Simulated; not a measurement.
# CHN with CH3I: structure and interaction energy, part 3 of 4

Gaussian basis. The steps go on from the part before.

## (14) HSE06-D4/def2-TZVPPD

The inputs:

ab/in.yaml

```yaml
crystal:
  periodic: [false, false, false]
  atoms:
    - {symbol: C, position_ang: [-0.101952, -0.002664, -2.295437]}
    - {symbol: N, position_ang: [0.962814, -0.349725, -2.051999]}
    - {symbol: H, position_ang: [-1.096680, 0.321662, -2.513335]}
    - {symbol: C, position_ang: [0.263384, -0.062748, 1.419314]}
    - {symbol: I, position_ang: [-1.722763, 0.569375, 0.978335]}
    - {symbol: H, position_ang: [0.742849, 0.740238, 1.970257]}
    - {symbol: H, position_ang: [0.189387, -0.964241, 2.019348]}
    - {symbol: H, position_ang: [0.762861, -0.251897, 0.473418]}
basis:
  gaussian: {orbitals: "def2-TZVPPD.json"}
hamiltonian: {xc: hse06, dispersion: d4}
```

a/in.yaml

```yaml
crystal:
  periodic: [false, false, false]
  atoms:
    - {symbol: C, position_ang: [-0.101952, -0.002664, -2.295437]}
    - {symbol: N, position_ang: [0.962814, -0.349725, -2.051999]}
    - {symbol: H, position_ang: [-1.096680, 0.321662, -2.513335]}
basis:
  gaussian:
    orbitals: "def2-TZVPPD.json"
    ghost_atoms:
      - {symbol: C, position_ang: [0.263384, -0.062748, 1.419314]}
      - {symbol: I, position_ang: [-1.722763, 0.569375, 0.978335]}
      - {symbol: H, position_ang: [0.742849, 0.740238, 1.970257]}
      - {symbol: H, position_ang: [0.189387, -0.964241, 2.019348]}
      - {symbol: H, position_ang: [0.762861, -0.251897, 0.473418]}
hamiltonian: {xc: hse06, dispersion: d4}
```

b/in.yaml

```yaml
crystal:
  periodic: [false, false, false]
  atoms:
    - {symbol: C, position_ang: [0.263384, -0.062748, 1.419314]}
    - {symbol: I, position_ang: [-1.722763, 0.569375, 0.978335]}
    - {symbol: H, position_ang: [0.742849, 0.740238, 1.970257]}
    - {symbol: H, position_ang: [0.189387, -0.964241, 2.019348]}
    - {symbol: H, position_ang: [0.762861, -0.251897, 0.473418]}
basis:
  gaussian:
    orbitals: "def2-TZVPPD.json"
    ghost_atoms:
      - {symbol: C, position_ang: [-0.101952, -0.002664, -2.295437]}
      - {symbol: N, position_ang: [0.962814, -0.349725, -2.051999]}
      - {symbol: H, position_ang: [-1.096680, 0.321662, -2.513335]}
hamiltonian: {xc: hse06, dispersion: d4}
```

Each run has its own folder and the same command.

On the command line:

```console
> dft run in.yaml --threads 4 --pin off --events-out ev --progress --plain --max-ram 9574MiB
```

Log of ab (excerpt; [...] marks lines left out):

```text
Functional definition: HSE06
  name "HSE06"
  cite "Heyd, Scuseria & Ernzerhof, J. Chem. Phys. 118, 8207 (2003) doi:10.1063/1.1564060"
  cite "Krukau, Vydrov, Izmaylov & Scuseria, J. Chem. Phys. 125, 224106 (2006) doi:10.1063/1.2404663"
  cite "Heyd & Scuseria, J. Chem. Phys. 120, 7274 (2004) doi:10.1063/1.1668634"
  cite "Ernzerhof & Perdew, J. Chem. Phys. 109, 3313 (1998) doi:10.1063/1.476928"
[...]
1222 factors; their error is unknown
100 factors; integrals over basis functions are off by at most 3.1e-5 eV
[...]
mean field -11726.37516346 eV, -430.9363388348 hartree, gradient 2.6e-5 eV, S^2 0.000000; 0 other end points of the search recorded, 0 dependent functions left out
reference -11726.37521200 eV, -430.9363406183 hartree; 24, 24 occupied and 214, 214 virtual orbitals, 1222 factors
Total energy: -11726.48739119 eV, -430.9404631277 hartree
```

Output in a (excerpt; [...] marks lines left out):

```text
[... 6 set-up lines as earlier in the session ...]
[...]
1062 factors; their error is unknown
105 factors; integrals over basis functions are off by at most 1.4e-5 eV
[...]
mean field -2539.94223387 eV, -93.3411554602 hartree, gradient 4.1e-5 eV, S^2 0.000000; 0 other end points of the search recorded, 0 dependent functions left out
reference -2539.94226698 eV, -93.3411566770 hartree; 7, 7 occupied and 231, 231 virtual orbitals, 1062 factors
Total energy: -2539.95596419 eV, -93.3416600400 hartree
```

Output in b (excerpt; [...] marks lines left out):

```text
[... 6 set-up lines as earlier in the session ...]
[...]
1195 factors; their error is unknown
101 factors; integrals over basis functions are off by at most 2.8e-5 eV
[...]
mean field -9186.33656482 eV, -337.5916420344 hartree, gradient 1.9e-5 eV, S^2 0.000000; 0 other end points of the search recorded, 0 dependent functions left out
reference -9186.33660919 eV, -337.5916436650 hartree; 17, 17 occupied and 221, 221 virtual orbitals, 1195 factors
Total energy: -9186.38628872 eV, -337.5934693543 hartree
```

Times: 2.2 s (ab), 1.2 s (a), 1.9 s (b) on 4 threads of Arm Neoverse V2, shared host.

E(ab) − E(a) − E(b) = -145 meV.

## (15) CCSD(T)/def2-TZVPPD

The same edit goes into each in.yaml of step 14 (ab, a, b):

```diff
-hamiltonian: {xc: hse06, dispersion: d4}
+correlation: {method: ccsd_t}
```

One command serves all of them, each in its own folder.

On the command line:

```console
> dft run in.yaml --threads 4 --pin off --events-out ev --progress --plain --max-ram 9574MiB
```

Output in ab (excerpt; [...] marks lines left out):

```text
Functional definition: HF
  name "HF"
  cite "Fock, Z. Phys. 61, 126 (1930) doi:10.1007/BF01340294"
[... 1 set-up line as earlier in the session ...]
[...]
1569 factors; integrals over basis functions are off by at most 1.0e-3 eV
[...]
mean field -11679.23867763 eV, -429.2041049305 hartree, gradient 1.5e-6 eV, S^2 0.000000; 0 other end points of the search recorded, 0 dependent functions left out
7 core orbitals not correlated: weight in the atoms' cores, before any rotation towards them, 1.000 or more for the frozen orbitals, at most 0.000 for the correlated occupied ones
reference -11679.23867763 eV, -429.2041049305 hartree; 17, 17 occupied and 214, 214 virtual orbitals, 1569 factors
second order -28.10725008 eV of doubles, -0.00000000 eV of singles
cycle   1  -26.96837384 eV  change     1.1e0 eV  update   1.1e-1
[...]
cycle   9  -27.82728809 eV  change   -3.3e-5 eV  update   1.2e-5
perturbative correction -0.98378555 eV, -0.0361534522 hartree
Total energy: -11708.04975127 eV, -430.2628923579 hartree
```

Output in a (excerpt; [...] marks lines left out):

```text
[... 4 set-up lines as earlier in the session ...]
[...]
1401 factors; integrals over basis functions are off by at most 1.0e-3 eV
[...]
mean field -2528.28220624 eV, -92.9126573480 hartree, gradient 1.6e-6 eV, S^2 0.000000; 0 other end points of the search recorded, 0 dependent functions left out
2 core orbitals not correlated: weight in the atoms' cores, before any rotation towards them, 1.000 or more for the frozen orbitals, at most 0.000 for the correlated occupied ones
reference -2528.28220624 eV, -92.9126573480 hartree; 5, 5 occupied and 231, 231 virtual orbitals, 1401 factors
second order -9.36568110 eV of doubles, -0.00000000 eV of singles
cycle   1  -9.10146755 eV  change    2.6e-1 eV  update   8.0e-2
[...]
cycle   9  -9.48871235 eV  change   -7.5e-6 eV  update   5.6e-6
perturbative correction -0.48273103 eV, -0.0177400382 hartree
Total energy: -2538.25364962 eV, -93.2791011336 hartree
```

b printed (excerpt; [...] marks lines left out):

```text
[... 4 set-up lines as earlier in the session ...]
[...]
1570 factors; integrals over basis functions are off by at most 1.0e-3 eV
[...]
mean field -9150.92101315 eV, -336.2901445163 hartree, gradient 4.4e-6 eV, S^2 0.000000; 0 other end points of the search recorded, 0 dependent functions left out
5 core orbitals not correlated: weight in the atoms' cores, before any rotation towards them, 1.000 or more for the frozen orbitals, at most 0.000 for the correlated occupied ones
reference -9150.92101315 eV, -336.2901445163 hartree; 12, 12 occupied and 221, 221 virtual orbitals, 1570 factors
second order -18.64652145 eV of doubles, -0.00000000 eV of singles
cycle   1  -17.80610813 eV  change    8.4e-1 eV  update   7.8e-2
[...]
cycle   8  -18.27649183 eV  change    8.5e-6 eV  update   2.0e-5
perturbative correction -0.48626673 eV, -0.0178699729 hartree
Total energy: -9169.68377172 eV, -336.9796631759 hartree
```

Times: 2.1 min (ab), 15 s (a), 63 s (b) on 4 threads of Arm Neoverse V2, shared host; peak memory 5.1 GiB.

Interaction energy, ab − a − b: -112 meV.

## (16) MP2/def2-QZVPPD

ab/in.yaml: that of step 15 with these lines changed.

```diff
@@ -12,3 +12,3 @@
 basis:
-  gaussian: {orbitals: "def2-TZVPPD.json"}
-correlation: {method: ccsd_t}
+  gaussian: {orbitals: "def2-QZVPPD.json"}
+correlation: {method: mp2}
```

a/in.yaml: that of step 15 with these lines changed.

```diff
@@ -8,3 +8,3 @@
   gaussian:
-    orbitals: "def2-TZVPPD.json"
+    orbitals: "def2-QZVPPD.json"
     ghost_atoms:
@@ -15,2 +15,2 @@
       - {symbol: H, position_ang: [0.762861, -0.251897, 0.473418]}
-correlation: {method: ccsd_t}
+correlation: {method: mp2}
```

b/in.yaml: that of step 15 with these lines changed.

```diff
@@ -10,3 +10,3 @@
   gaussian:
-    orbitals: "def2-TZVPPD.json"
+    orbitals: "def2-QZVPPD.json"
     ghost_atoms:
@@ -15,2 +15,2 @@
       - {symbol: H, position_ang: [-1.096680, 0.321662, -2.513335]}
-correlation: {method: ccsd_t}
+correlation: {method: mp2}
```

The same command starts each run, in its folder.

On the command line:

```console
> dft run in.yaml --threads 4 --pin off --events-out ev --progress --plain --max-ram 9574MiB
```

ab printed (excerpt; [...] marks lines left out):

```text
[... 4 set-up lines as earlier in the session ...]
[...]
2418 factors; integrals over basis functions are off by at most 9.2e-4 eV
[...]
mean field -11679.42208946 eV, -429.2108451910 hartree, gradient 1.4e-6 eV, S^2 0.000000; 0 other end points of the search recorded, 0 dependent functions left out
7 core orbitals not correlated: weight in the atoms' cores, before any rotation towards them, 1.000 or more for the frozen orbitals, at most 0.000 for the correlated occupied ones
reference -11679.42208946 eV, -429.2108451910 hartree; 17, 17 occupied and 388, 388 virtual orbitals, 2418 factors
second order -33.59522153 eV of doubles, -0.00000000 eV of singles
Total energy: -11713.01731099 eV, -430.4454468107 hartree
```

Log of a (excerpt; [...] marks lines left out):

```text
[... 4 set-up lines as earlier in the session ...]
[...]
2405 factors; integrals over basis functions are off by at most 9.2e-4 eV
[...]
mean field -2528.38184264 eV, -92.9163189183 hartree, gradient 1.9e-6 eV, S^2 0.000000; 0 other end points of the search recorded, 0 dependent functions left out
2 core orbitals not correlated: weight in the atoms' cores, before any rotation towards them, 1.000 or more for the frozen orbitals, at most 0.000 for the correlated occupied ones
reference -2528.38184264 eV, -92.9163189183 hartree; 5, 5 occupied and 405, 405 virtual orbitals, 2405 factors
second order -9.94886406 eV of doubles, -0.00000000 eV of singles
Total energy: -2538.33070670 eV, -93.2819329290 hartree
```

b printed (excerpt; [...] marks lines left out):

```text
[... 4 set-up lines as earlier in the session ...]
[...]
2418 factors; integrals over basis functions are off by at most 9.2e-4 eV
[...]
mean field -9151.00452320 eV, -336.2932134541 hartree, gradient 8.8e-7 eV, S^2 0.000000; 0 other end points of the search recorded, 0 dependent functions left out
5 core orbitals not correlated: weight in the atoms' cores, before any rotation towards them, 1.000 or more for the frozen orbitals, at most 0.000 for the correlated occupied ones
reference -9151.00452320 eV, -336.2932134541 hartree; 12, 12 occupied and 395, 395 virtual orbitals, 2418 factors
second order -23.53912568 eV of doubles, -0.00000000 eV of singles
Total energy: -9174.54364888 eV, -337.1582603674 hartree
```

Wall times: 14 s (ab), 7.5 s (a), 11 s (b) on 4 threads of Arm Neoverse V2, shared host; peak memory 2 GiB.

Interaction energy, ab − a − b: -143 meV.

## (17) SPW92/def2-SVP

ab/in.yaml: that of step 16 with these lines changed.

```diff
@@ -12,3 +12,3 @@
 basis:
-  gaussian: {orbitals: "def2-QZVPPD.json"}
-correlation: {method: mp2}
+  gaussian: {orbitals: def2-SVP}
+hamiltonian: {xc: lda}
```

a/in.yaml: that of step 16 with these lines changed.

```diff
@@ -8,3 +8,3 @@
   gaussian:
-    orbitals: "def2-QZVPPD.json"
+    orbitals: def2-SVP
     ghost_atoms:
@@ -15,2 +15,2 @@
       - {symbol: H, position_ang: [0.762861, -0.251897, 0.473418]}
-correlation: {method: mp2}
+hamiltonian: {xc: lda}
```

b/in.yaml: that of step 16 with these lines changed.

```diff
@@ -10,3 +10,3 @@
   gaussian:
-    orbitals: "def2-QZVPPD.json"
+    orbitals: def2-SVP
     ghost_atoms:
@@ -15,2 +15,2 @@
       - {symbol: H, position_ang: [-1.096680, 0.321662, -2.513335]}
-correlation: {method: mp2}
+hamiltonian: {xc: lda}
```

The same command starts each run, in its folder.

On the command line:

```console
> dft run in.yaml --threads 4 --pin off --events-out ev --progress --plain --max-ram 9574MiB
```

ab printed (excerpt; [...] marks lines left out):

```text
Functional definition: SPW92
  name "SPW92"
  cite "Dirac, Proc. Camb. Phil. Soc. 26, 376 (1930) doi:10.1017/S0305004100016108"
  cite "Slater, Phys. Rev. 81, 385 (1951) doi:10.1103/PhysRev.81.385"
  cite "Perdew & Wang, Phys. Rev. B 45, 13244 (1992) doi:10.1103/PhysRevB.45.13244"
[...]
1036 factors; their error is unknown
[...]
mean field -11682.04762815 eV, -429.3073319582 hartree, gradient 4.0e-5 eV, S^2 0.000000; 0 other end points of the search recorded, 0 dependent functions left out
reference -11682.04765777 eV, -429.3073330467 hartree; 24, 24 occupied and 64, 64 virtual orbitals, 1036 factors
Total energy: -11682.04765777 eV, -429.3073330467 hartree
```

a printed (excerpt; [...] marks lines left out):

```text
[... 5 set-up lines as earlier in the session ...]
[...]
793 factors; their error is unknown
[...]
mean field -2518.08150491 eV, -92.5377884885 hartree, gradient 1.1e-5 eV, S^2 0.000000; 0 other end points of the search recorded, 0 dependent functions left out
reference -2518.08152834 eV, -92.5377893495 hartree; 7, 7 occupied and 81, 81 virtual orbitals, 793 factors
Total energy: -2518.08152834 eV, -92.5377893495 hartree
```

Output in b (excerpt; [...] marks lines left out):

```text
[... 5 set-up lines as earlier in the session ...]
[...]
897 factors; their error is unknown
[...]
mean field -9163.77449273 eV, -336.7625011783 hartree, gradient 7.0e-5 eV, S^2 0.000000; 0 other end points of the search recorded, 0 dependent functions left out
reference -9163.77452271 eV, -336.7625022802 hartree; 17, 17 occupied and 71, 71 virtual orbitals, 897 factors
Total energy: -9163.77452271 eV, -336.7625022802 hartree
```

They took 0.3 s (ab), 0.25 s (a), 0.3 s (b) on 4 threads of Arm Neoverse V2, shared host.

E(ab) − E(a) − E(b) = -192 meV.

## (18) PBE-D4/def2-SVP

The same edit goes into each in.yaml of step 17 (ab, a, b):

```diff
-hamiltonian: {xc: lda}
+hamiltonian: {xc: pbe, dispersion: d4}
```

The same command starts each run, in its folder.

On the command line:

```console
> dft run in.yaml --threads 4 --pin off --events-out ev --progress --plain --max-ram 9574MiB
```

Output in ab (excerpt; [...] marks lines left out):

```text
[... 4 set-up lines as earlier in the session ...]
[...]
1036 factors; their error is unknown
[...]
mean field -11721.12901784 eV, -430.7435465389 hartree, gradient 4.2e-5 eV, S^2 0.000000; 0 other end points of the search recorded, 0 dependent functions left out
reference -11721.12904947 eV, -430.7435477014 hartree; 24, 24 occupied and 64, 64 virtual orbitals, 1036 factors
Total energy: -11721.26662891 eV, -430.7486036526 hartree
```

a printed (excerpt; [...] marks lines left out):

```text
[... 4 set-up lines as earlier in the session ...]
[...]
793 factors; their error is unknown
[...]
mean field -2537.12602357 eV, -93.2376616404 hartree, gradient 6.7e-5 eV, S^2 0.000000; 0 other end points of the search recorded, 0 dependent functions left out
reference -2537.12604875 eV, -93.2376625656 hartree; 7, 7 occupied and 81, 81 virtual orbitals, 793 factors
Total energy: -2537.14457524 eV, -93.2383434015 hartree
```

Output in b (excerpt; [...] marks lines left out):

```text
[... 4 set-up lines as earlier in the session ...]
[...]
897 factors; their error is unknown
[...]
mean field -9183.91544772 eV, -337.5026676221 hartree, gradient 5.1e-5 eV, S^2 0.000000; 0 other end points of the search recorded, 0 dependent functions left out
reference -9183.91547953 eV, -337.5026687911 hartree; 17, 17 occupied and 71, 71 virtual orbitals, 897 factors
Total energy: -9183.97986716 eV, -337.5050349929 hartree
```

Wall times: 0.45 s (ab), 0.3 s (a), 0.5 s (b) on 4 threads of Arm Neoverse V2, shared host.

E(ab) − E(a) − E(b) = -142 meV.

## (19) PBE0-D4/def2-SVP

Each input of step 18 (ab, a, b) changes in the same lines:

```diff
-hamiltonian: {xc: pbe, dispersion: d4}
+hamiltonian: {xc: pbe0, dispersion: d4}
```

The same command starts each run, in its folder.

On the command line:

```console
> dft run in.yaml --threads 4 --pin off --events-out ev --progress --plain --max-ram 9574MiB
```

ab printed (excerpt; [...] marks lines left out):

```text
[... 5 set-up lines as earlier in the session ...]
[...]
979 factors; integrals over basis functions are off by at most 1.1e-3 eV
[...]
mean field -11722.10428308 eV, -430.7793868755 hartree, gradient 5.1e-5 eV, S^2 0.000000; 0 other end points of the search recorded, 0 dependent functions left out
reference -11722.10430657 eV, -430.7793877388 hartree; 24, 24 occupied and 64, 64 virtual orbitals, 979 factors
Total energy: -11722.22360162 eV, -430.7837717510 hartree
```

Log of a (excerpt; [...] marks lines left out):

```text
[... 5 set-up lines as earlier in the session ...]
[...]
793 factors; their error is unknown
[...]
mean field -2537.11684651 eV, -93.2373243898 hartree, gradient 7.5e-6 eV, S^2 0.000000; 0 other end points of the search recorded, 0 dependent functions left out
reference -2537.11686430 eV, -93.2373250435 hartree; 7, 7 occupied and 81, 81 virtual orbitals, 793 factors
Total energy: -2537.13188076 eV, -93.2378768883 hartree
```

Log of b (excerpt; [...] marks lines left out):

```text
[... 5 set-up lines as earlier in the session ...]
[...]
953 factors; their error is unknown
[...]
mean field -9184.89788445 eV, -337.5387715063 hartree, gradient 7.4e-5 eV, S^2 0.000000; 0 other end points of the search recorded, 0 dependent functions left out
reference -9184.89790809 eV, -337.5387723750 hartree; 17, 17 occupied and 71, 71 virtual orbitals, 953 factors
Total energy: -9184.95121456 eV, -337.5407313517 hartree
```

They took 0.7 s (ab), 0.35 s (a), 0.45 s (b) on 4 threads of Arm Neoverse V2, shared host.

E(ab) − E(a) − E(b) = -141 meV.

(Part 3 of 4 ends here.)
